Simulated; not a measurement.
# CuSe2: further runs on the relaxed cell, part 3 of 4

This session takes CuSe2 and sets out to fit an equation of state.

DFT r2SCAN, scalar-relativistic, plane waves, PAW.

**4. The cell scaled to 0.94 of its volume**

input.yaml

```yaml
crystal:
  lattice:
    - [4.9496005044, 0.0, 0.0]
    - [0.0, 6.0562104598, 0.0]
    - [0.0, 0.0, 3.6800477652]
  atoms:
    - { symbol: Cu, position: [0.0, 0.0, 0.0] }
    - { symbol: Cu, position: [0.5, 0.5, 0.5] }
    - { symbol: Se, position: [0.8146153468, 0.6156094174, 0.0] }
    - { symbol: Se, position: [0.1853846532, 0.3843905826, 0.0] }
    - { symbol: Se, position: [0.3146153468, 0.8843905826, 0.5] }
    - { symbol: Se, position: [0.6853846532, 0.1156094174, 0.5] }
basis:
  ecutwfc: 500
kpoints:
  mp_grid: { grid: [8, 6, 10] }
hamiltonian:
  xc: r2scan
scf:
  occupations: { method: gaussian, width: 0.1 }
output:
  forces: true
  stress: true
  eigenvalues: true
relax:
  adjacent_minimum: "off"
  f_tol: 0.01
  max_steps: 30
  cell: { stress_tol: 0.1, fix: [volume] }
```

Run with:

```
> dft run input.yaml --threads 8 --pin off --max-ram 22528MiB --backend cpu --events-out ev --progress --plain --runs-dir out
```

The log of the run:

```text
Warning: RAYON_NUM_THREADS=8 ignored (pool sized by the plan → 8); use --threads N
Engine: dft, x86_64-unknown-linux-gnu
Pseudopotentials: kind: paw
Pseudopotential: Cu, paw, valence charge 19, recommended cutoff 500 eV (meta_gga), Cu.paw
Pseudopotential: Se, paw, valence charge 16, recommended cutoff 500 eV (meta_gga), Se.paw
Functional definition: r2SCAN
  parameter k0 = 0.174
  parameter k1 = 0.065
  parameter a1 = 4.9479
  exchange = r2scan_x(k0 = k0, k1 = k1, a1 = a1)
  correlation = r2scan_c
Crystal: 6 atoms, lattice volume = 110.312 Å³
Basis set: ecut = 500 eV, 2781 PW (Γ), exchange–correlation on 160×180×108 points (64 copies of the dense FFT grid, shifted against one another)
Bands: 62, of which v1, the nominal top of the filled ones, is band 51 counted from 1 (50 counted from 0)
Symmetry: 8 space group operations
Space group: Pnnm (ITA 58), of the structure as read, at distance tolerance 4.8e-5 Å
k-points: 120 of 480
Non-local potential: Cu, projectors of the file, l = 0: 3, l = 1: 2, l = 2: 3, l = 3: 1
Non-local potential: Se, projectors of the file, l = 0: 2, l = 1: 2, l = 2: 3, l = 3: 1
PAW form: soft (Blöchl's): semilocal exchange-correlation on the pseudo side does not see the compensation charge
PAW frozen core: Cu, regenerated for the run's functional (the file was generated under x = pbe(κ = 0.804, μ = 0.2195149727645171), c = pbe(β = 0.06672455060314922))
PAW frozen core: Se, regenerated for the run's functional (the file was generated under x = pbe(κ = 0.804, μ = 0.2195149727645171), c = pbe(β = 0.06672455060314922))
PAW one-centre angular grid: Cu, 590 points (default); XC on 160 Gauss nodes
PAW one-centre angular grid: Se, 590 points (default); XC on 160 Gauss nodes
Initial density: superposition of atomic densities (neutral atoms: chi_scale 0, normalization atom), corrected by the library's trained network
Initial wavefunctions: pseudopotential atomic-orbital guess
Functional: x = r2scan, c = r2scan; τ floored in thin density (d = 2e-4 eV/Å³)
SCF iter   1: F=—  HF=-35175.699867 eV  |F-HF|=—  |Δ(HF+E_count)|=         —  Δρ=2.27e-2  dr2=3.35e-1  dr2_τ=9.99e-3  ethr=1.77e-3  ⟨swp⟩=5.0  Hψ=25210  notcnv=0  defer=75
preconditioner: auto → LDOS  [metal: Δε(μ)=0.020 eV  Ē_g=11.003 eV  σ=0.100 eV  W_gap=0.11  n_scr=38 (ndim 8)  ℏωp=24.0 eV  f_vac=0.023  D(μ)=2.36/eV (n_scr^D=10)  β→1.0]
SCF iter   2: F=—  HF=-35175.716073 eV  |F-HF|=—  |Δ(HF+E_count)|=   1.62e-2  Δρ=8.66e-3  dr2=4.24e-2  dr2_τ=1.02e-3  ethr=3.28e-4  ⟨swp⟩=2.0  Hψ=15438  notcnv=0  defer=636
SCF iter   3: F=—  HF=-35175.707338 eV  |F-HF|=—  |Δ(HF+E_count)|=   8.73e-3  Δρ=1.10e-2  dr2=8.77e-2  dr2_τ=4.56e-4  ethr=4.16e-5  ⟨swp⟩=2.0  Hψ=13606  notcnv=0  defer=636
SCF iter   4: F=—  HF=-35175.694296 eV  |F-HF|=—  |Δ(HF+E_count)|=   1.30e-2  Δρ=5.46e-3  dr2=2.03e-2  dr2_τ=2.35e-4  ethr=4.16e-5  ⟨swp⟩=2.0  Hψ=9405  notcnv=0  defer=636
SCF iter   5: F=—  HF=-35175.690011 eV  |F-HF|=—  |Δ(HF+E_count)|=   4.29e-3  Δρ=1.39e-3  dr2=1.35e-3  dr2_τ=1.37e-5  ethr=1.99e-5  ⟨swp⟩=2.0  Hψ=8753  notcnv=0  defer=636
SCF iter   6: F=—  HF=-35175.689761 eV  |F-HF|=—  |Δ(HF+E_count)|=   2.50e-4  Δρ=1.64e-4  dr2=1.38e-5  dr2_τ=5.36e-7  ethr=1.32e-6  ⟨swp⟩=2.0  Hψ=8570  notcnv=0  defer=636
SCF iter   7: F=—  HF=-35175.689760 eV  |F-HF|=—  |Δ(HF+E_count)|=   4.79e-7  Δρ=2.94e-5  dr2=9.21e-7  dr2_τ=1.40e-8  ethr=1.35e-8  ⟨swp⟩=2.0  Hψ=12930  notcnv=0  defer=636
SCF iter   8: F=-35175.689760 eV  HF=-35175.689760 eV  |F-HF|=1.96e-10  |Δ(HF+E_count)|=   1.35e-7  Δρ=5.58e-6  dr2=2.63e-8  dr2_τ=1.03e-9  ethr=9.80e-11  ⟨swp⟩=7.6  Hψ=37053  notcnv=0
SCF 1 converged in 8 iterations: F = -35175.689760 eV  dr2 = 2.63e-8
relax step   1: F+E_penalty+E_count = -35175.68976012 eV  Δ(F+E_penalty+E_count) = +0.000e0 eV  max|allowed force component| = 1.286e-1 eV/Å  Δτ_max = 0.0000 Å  P = +5.534 GPa  Ω = 110.312 Å³  fix = [volume]  reactions: volume +5.534 GPa  (8 SCF iters, dr2 threshold 1.00e-7 eV, accepted)
Basis set: ecut = 500 eV, 2785 PW (Γ), exchange–correlation on 160×180×108 points (64 copies of the dense FFT grid, shifted against one another)
Initial density: handed on by an earlier stage of this run
Initial wavefunctions: those handed on with the density
iter 1 solved again at ethr=3.42e-7 eV; its pass at ethr=3.10e-3 eV (dr2=3.48e-4 eV) is discarded
SCF iter   1: F=—  HF=-35175.691856 eV  |F-HF|=—  |Δ(HF+E_count)|=         —  Δρ=6.67e-4  dr2=3.72e-4  dr2_τ=1.35e-3  ethr=3.42e-7  ⟨swp⟩=2.4  Hψ=29893  notcnv=0
preconditioner: auto → LDOS  [metal: Δε(μ)=0.010 eV  Ē_g=10.871 eV  σ=0.100 eV  W_gap=0.06  n_scr=38 (ndim 8)  ℏωp=24.0 eV  f_vac=0.025  D(μ)=2.45/eV (n_scr^D=14)  β→1.0]
SCF iter   2: F=—  HF=-35175.693208 eV  |F-HF|=—  |Δ(HF+E_count)|=   1.35e-3  Δρ=3.00e-4  dr2=1.12e-4  dr2_τ=1.69e-6  ethr=3.42e-7  ⟨swp⟩=2.0  Hψ=13592  notcnv=0
SCF iter   3: F=—  HF=-35175.693174 eV  |F-HF|=—  |Δ(HF+E_count)|=   3.38e-5  Δρ=1.53e-4  dr2=1.79e-5  dr2_τ=1.89e-7  ethr=1.10e-7  ⟨swp⟩=2.0  Hψ=12510  notcnv=0
SCF iter   4: F=—  HF=-35175.693173 eV  |F-HF|=—  |Δ(HF+E_count)|=   3.09e-7  Δρ=5.47e-5  dr2=1.76e-6  dr2_τ=3.90e-8  ethr=1.75e-8  ⟨swp⟩=2.0  Hψ=13025  notcnv=0
SCF iter   5: F=-35175.693173 eV  HF=-35175.693173 eV  |F-HF|=2.34e-7  |Δ(HF+E_count)|=   4.71e-7  Δρ=1.71e-5  dr2=2.41e-7  dr2_τ=4.92e-9  ethr=5.88e-10  ⟨swp⟩=5.4  Hψ=31422  notcnv=0
SCF 2 converged in 5 iterations: F = -35175.693173 eV  dr2 = 2.41e-7
relax step   2: F+E_penalty+E_count = -35175.69317279 eV  Δ(F+E_penalty+E_count) = -3.413e-3 eV  max|allowed force component| = 3.308e-2 eV/Å  Δτ_max = 0.0065 Å  P = +5.252 GPa  Ω = 110.312 Å³  fix = [volume]  reactions: volume +5.252 GPa  (5 SCF iters, dr2 threshold 6.00e-7 eV, accepted)
iter 1 solved again at ethr=4.44e-8 eV; its pass at ethr=3.10e-3 eV (dr2=4.53e-5 eV) is discarded
SCF iter   1: F=—  HF=-35175.693315 eV  |F-HF|=—  |Δ(HF+E_count)|=         —  Δρ=2.61e-4  dr2=4.56e-5  dr2_τ=7.93e-5  ethr=4.44e-8  ⟨swp⟩=2.0  Hψ=28759  notcnv=0
preconditioner: auto → LDOS  [metal: Δε(μ)=0.011 eV  Ē_g=10.871 eV  σ=0.100 eV  W_gap=0.06  n_scr=38 (ndim 8)  ℏωp=24.0 eV  f_vac=0.024  D(μ)=2.46/eV (n_scr^D=14)  β→1.0]
SCF iter   2: F=—  HF=-35175.693410 eV  |F-HF|=—  |Δ(HF+E_count)|=   9.56e-5  Δρ=7.79e-5  dr2=3.79e-6  dr2_τ=9.46e-8  ethr=4.44e-8  ⟨swp⟩=2.0  Hψ=13519  notcnv=0
SCF iter   3: F=—  HF=-35175.693411 eV  |F-HF|=—  |Δ(HF+E_count)|=   4.30e-7  Δρ=1.03e-4  dr2=7.59e-6  dr2_τ=4.47e-8  ethr=3.72e-9  ⟨swp⟩=2.0  Hψ=13578  notcnv=0
SCF iter   4: F=—  HF=-35175.693409 eV  |F-HF|=—  |Δ(HF+E_count)|=   1.48e-6  Δρ=1.56e-5  dr2=2.94e-7  dr2_τ=5.21e-9  ethr=3.72e-9  ⟨swp⟩=2.0  Hψ=13324  notcnv=0
SCF iter   5: F=—  HF=-35175.693409 eV  |F-HF|=—  |Δ(HF+E_count)|=   1.96e-8  Δρ=1.09e-5  dr2=9.47e-8  dr2_τ=9.53e-10  ethr=6.71e-11  ⟨swp⟩=4.6  Hψ=28814  notcnv=0
SCF iter   6: F=-35175.693409 eV  HF=-35175.693409 eV  |F-HF|=1.21e-9  |Δ(HF+E_count)|=   2.48e-8  Δρ=1.63e-6  dr2=2.25e-9  dr2_τ=4.38e-11  ethr=6.71e-11  ⟨swp⟩=4.0  Hψ=22467  notcnv=0
SCF 3 converged in 6 iterations: F = -35175.693409 eV  dr2 = 2.25e-9
relax step   3: F+E_penalty+E_count = -35175.69340936 eV  Δ(F+E_penalty+E_count) = -2.366e-4 eV  max|allowed force component| = 5.369e-3 eV/Å  Δτ_max = 0.0024 Å  P = +5.204 GPa  Ω = 110.312 Å³  energy of the carried Pulay correction = -3.882e-18 eV  fix = [volume]  reactions: volume +5.204 GPa  (6 SCF iters, dr2 threshold 6.84e-8 eV, accepted)
Initial wavefunctions: pseudopotential atomic-orbital guess (no wavefunctions were taken with the density)
iter 1 solved again at ethr=7.27e-8 eV; its pass at ethr=3.10e-3 eV (dr2=7.42e-5 eV) is discarded
SCF iter   1: F=—  HF=-35175.693401 eV  |F-HF|=—  |Δ(HF+E_count)|=         —  Δρ=5.44e-5  dr2=6.37e-8  dr2_τ=2.78e-8  ethr=7.27e-8  ⟨swp⟩=3.0  Hψ=44596  notcnv=0
preconditioner: auto → LDOS  [metal: Δε(μ)=0.011 eV  Ē_g=10.872 eV  σ=0.100 eV  W_gap=0.06  n_scr=38 (ndim 8)  ℏωp=24.0 eV  f_vac=0.024  D(μ)=2.46/eV (n_scr^D=14)  β→1.0]
SCF iter   2: F=—  HF=-35175.693416 eV  |F-HF|=—  |Δ(HF+E_count)|=   1.47e-5  Δρ=1.44e-6  dr2=1.50e-9  dr2_τ=2.79e-11  ethr=6.24e-11  ⟨swp⟩=2.0  Hψ=13570  notcnv=0
SCF iter   3: F=—  HF=-35175.693416 eV  |F-HF|=—  |Δ(HF+E_count)|=  1.02e-10  Δρ=1.18e-6  dr2=8.62e-10  dr2_τ=6.30e-12  ethr=1.00e-12  ⟨swp⟩=6.7  Hψ=32858  notcnv=0
SCF iter   4: F=-35175.693416 eV  HF=-35175.693416 eV  |F-HF|=3.64e-11  |Δ(HF+E_count)|=  2.18e-10  Δρ=1.98e-7  dr2=3.36e-11  dr2_τ=2.27e-12  ethr=1.00e-12  ⟨swp⟩=3.0  Hψ=26030  notcnv=0
SCF 4 converged in 4 iterations: F = -35175.693416 eV  dr2 = 3.36e-11
relax step   4: F+E_penalty+E_count = -35175.69341558 eV  Δ(F+E_penalty+E_count) = -6.218e-6 eV  max|allowed force component| = 5.353e-3 eV/Å  Δτ_max = 0.0000 Å  P = +5.204 GPa  Ω = 110.312 Å³  fix = [volume]  reactions: volume +5.204 GPa  stress off target by 6.34e-2 GPa on what of the cell is left free  SCF on the basis re-selected at this cell (its energy is not comparable with the rows above)  (4 SCF iters)
basis re-selected at this cell: Δ(F+E_penalty+E_count) = -6.218e-6 eV, ΔP = +0.000 GPa vs the last step (what re-selecting the basis moved, of the pressure what is left beyond the Pulay correction that the steps carried, after the strain that the cell walked since its last selection, with what the two solves' SCF thresholds leave and, on support functions, any second-order correction that the steps lacked; it is no measure of the basis error at this ecutwfc). This SCF's stress stands 6.34e-2 GPa from its target on what of the cell is left free (relax.cell.stress_tol is 1.00e-1 GPa) and its largest allowed force component is 5.35e-3 eV/Å (relax.f_tol is 1.00e-2 eV/Å): within both
SCF converged after 4 iterations
Free energy (F): -35175.693416 eV
Harris-Foulkes:  -35175.693416 eV  (|F-HF|=3.64e-11)
Internal energy: -35175.681129 eV  (E = F + TS)
E sigma→0 (E₀):  -35175.687272 eV
Entropy (-TS):   -0.012286 eV (-2.048 meV/atom)
Fermi energy:    11.664133 eV
--- Per-component energies (eV) ---
  E_band       = -2365.611861
  E_kinetic    = 1075.044044
  E_local      = -18655.857819  (includes V_loc(G=0)·N_el)
  E_nonlocal   = -1576.105713
  E_hartree    = 8798.708885
  E_xc         = -560.222771
  E_vxc        = -670.837331  (∫ρ·V_xc dr)
  E_paw        = -11066.420215  (= ΣΔE_a)
  E_vpaw       = -173.211782  (= ΣTr[D̂ρ^β])
  E_aug_tail   = -0.000546  (compensation charges beyond the density's cutoff)
  E_vtau       = 37.938992  (kinetic-family band-sum trace: ∫τ·v_τ [+ j·A + Jᵃ·Aᵃ] dr)
  E_ewald      = -13183.165697
  E_core_change = -7.661297  (= ΣΔE_core)
  E_smearing   = -0.012286  (= −TS)
  E_closure    = 0.000000  (closes the sum)
  Σ components = -35175.693416   (vs F -35175.693416, Δ=0.00e0)
--- Forces (eV/Å), atoms counted from 1 ---
  atom   1  Cu     0.00000000     0.00000000     0.00000000
  atom   2  Cu    -0.00000000     0.00000000     0.00000000
  atom   3  Se     0.00341946     0.00535290    -0.00000000
  atom   4  Se    -0.00341946    -0.00535290     0.00000000
  atom   5  Se     0.00341946    -0.00535290    -0.00000000
  atom   6  Se    -0.00341946     0.00535290     0.00000000
  max |Σ_I F_I| component: 3.47e-18 eV/Å
--- Stress (GPa, compression-positive) ---
        5.230991       0.000000      -0.000000
        0.000000       5.141048      -0.000000
       -0.000000      -0.000000       5.241422
  P = ⅓ Tr σ = 5.2045 GPa (52.045 kbar)
--- Band table (eV; the first three rows and the last of 120) ---
  k-point 0: bands = ["-104.9178", "-104.9178", "-60.7784", "-60.7784", "-60.7775", "-60.7775", "-60.7063", "-60.7063", "-37.8107", "-37.8100", "-37.7257", "-37.7246", "-37.7070", "-37.7062", "-37.7059", "-37.7048", "-37.6929", "-37.6925", "-37.6731", "-37.6726", "-37.5525", "-37.5518", "-37.5516", "-37.5510", "-37.5496", "-37.5484", "-37.5474", "-37.5469", "-5.1196", "-3.6368", "-1.2750", "-0.8524", "4.6277", "5.8854", "5.9333", "6.5852", "7.2876", "7.7518", "7.7957", "7.8620", "7.9906", "8.5406", "8.6100", "8.6883", "8.6915", "8.7237", "8.8513", "9.8645", "9.9134", "12.5127", "12.5931", "12.8531", "13.5701", "14.6644", "15.7066", "16.4697", "16.9398", "18.4357", "18.5254", "19.6561", "19.8585", "21.0717"]
  k-point 1: bands = ["-104.9178", "-104.9178", "-60.7784", "-60.7784", "-60.7775", "-60.7775", "-60.7063", "-60.7063", "-37.8107", "-37.8100", "-37.7257", "-37.7246", "-37.7069", "-37.7062", "-37.7059", "-37.7049", "-37.6929", "-37.6925", "-37.6731", "-37.6727", "-37.5525", "-37.5517", "-37.5517", "-37.5509", "-37.5496", "-37.5485", "-37.5473", "-37.5469", "-5.0565", "-3.6280", "-1.2349", "-0.8294", "4.7193", "5.8847", "5.9211", "6.5228", "7.2991", "7.4119", "7.7202", "7.9482", "7.9582", "8.5065", "8.6138", "8.6292", "8.6757", "8.7165", "8.9644", "9.6835", "9.9947", "12.1547", "12.3750", "12.4947", "13.6251", "14.6121", "16.2225", "16.3907", "17.1169", "18.4823", "19.0531", "19.7762", "20.1202", "20.1272"]
  k-point 2: bands = ["-104.9178", "-104.9178", "-60.7786", "-60.7785", "-60.7775", "-60.7775", "-60.7063", "-60.7063", "-37.8106", "-37.8100", "-37.7256", "-37.7247", "-37.7068", "-37.7062", "-37.7059", "-37.7050", "-37.6928", "-37.6925", "-37.6731", "-37.6727", "-37.5524", "-37.5518", "-37.5514", "-37.5508", "-37.5496", "-37.5486", "-37.5471", "-37.5467", "-4.8757", "-3.6168", "-1.1240", "-0.7707", "4.9832", "5.7426", "5.8316", "6.4093", "6.9000", "7.3274", "7.6830", "7.7639", "7.9858", "8.3299", "8.6393", "8.6464", "8.6967", "8.7178", "9.0472", "9.4091", "10.1532", "11.3951", "11.5774", "12.1570", "13.5088", "14.4259", "15.8618", "17.4259", "17.5656", "18.5421", "19.1512", "20.1107", "20.2726", "20.8463"]
  k-point 119: bands = ["-104.9178", "-104.9178", "-60.7789", "-60.7789", "-60.7775", "-60.7775", "-60.7062", "-60.7062", "-37.8102", "-37.8102", "-37.7257", "-37.7257", "-37.7062", "-37.7062", "-37.7057", "-37.7057", "-37.6920", "-37.6920", "-37.6731", "-37.6731", "-37.5525", "-37.5525", "-37.5500", "-37.5500", "-37.5489", "-37.5489", "-37.5469", "-37.5469", "-3.7174", "-3.7174", "-1.1920", "-1.1920", "5.0718", "5.0718", "5.0786", "5.0786", "7.5103", "7.5103", "7.5990", "7.5990", "8.3490", "8.3490", "8.6121", "8.6121", "8.8556", "8.8556", "8.9411", "8.9411", "11.1004", "11.1004", "11.5912", "11.5912", "12.9568", "12.9568", "16.7781", "16.7781", "17.4990", "17.4990", "19.0031", "19.0031", "19.7546", "19.7546"]
--- Relaxed structure (3 steps of the walk, 3 accepted, 1 SCFs on fresh bases) ---
  F+E_penalty+E_count = -35175.69341558 eV   max|allowed force component| = 5.353e-3 eV/Å   (the final SCF, on the basis selected at the relaxed cell)
  cell:  # Å, volume = 110.3125 Å³
    - [4.965919042013466, 1.113073404516403e-32, 1.5901048635948614e-33]
    - [1.3619294706643386e-32, 6.060401701171945, -1.1068667908114126e-18]
    - [1.182249323860385e-33, -6.72586048146377e-19, 3.665418059892765]
  atoms:
    - { symbol: Cu, position: [-1.4603228031860908e-20, 1.1934879957053856e-20, 1.305060893599705e-54] }
    - { symbol: Cu, position: [0.5, 0.5, 0.5] }
    - { symbol: Se, position: [0.8145153097778638, 0.6169833471501204, 1.255140273680534e-19] }
    - { symbol: Se, position: [0.18548469022213626, 0.38301665284987957, -1.2551402736805341e-19] }
    - { symbol: Se, position: [0.3145153097778638, 0.8830166528498797, 0.5] }
    - { symbol: Se, position: [0.6854846902221363, 0.1169833471501204, 0.5] }
```

Wall time 25 s (8 threads of an x86-64 CPU, shared host); peak memory 1.4 GiB.

Step by step:

```csv
step,energy from step 1 (eV/cell),largest force component (eV/Å),pressure (GPa),volume (Å³)
1,0.0000,0.1286,5.53,110.31
2,-0.0034,0.0331,5.25,110.31
3,-0.0036,0.0054,5.20,110.31
4,-0.0037,0.0054,5.20,110.31
```

Step 1 is the start. Step 4 repeats the geometry before it on a plane-wave basis chosen anew for that cell, so its energy need not be comparable with the rows above.

|  | before | after | change |
| --- | --- | --- | --- |
| a (Å) | 4.950 | 4.966 | +0.3 % |
| b (Å) | 6.056 | 6.060 | +0.1 % |
| c (Å) | 3.680 | 3.665 | -0.4 % |
| volume (Å³/atom) | 18.39 | 18.39 | 0.0 % |
| shortest distance (Å) | 2.308 | 2.325 | +0.7 % |
| space group (0.01 Å) | Pnnm | Pnnm | same |

Forces and stress were held to the start's 8 operations: a distortion of lower symmetry was not tested.

[end of part 3 of 4]
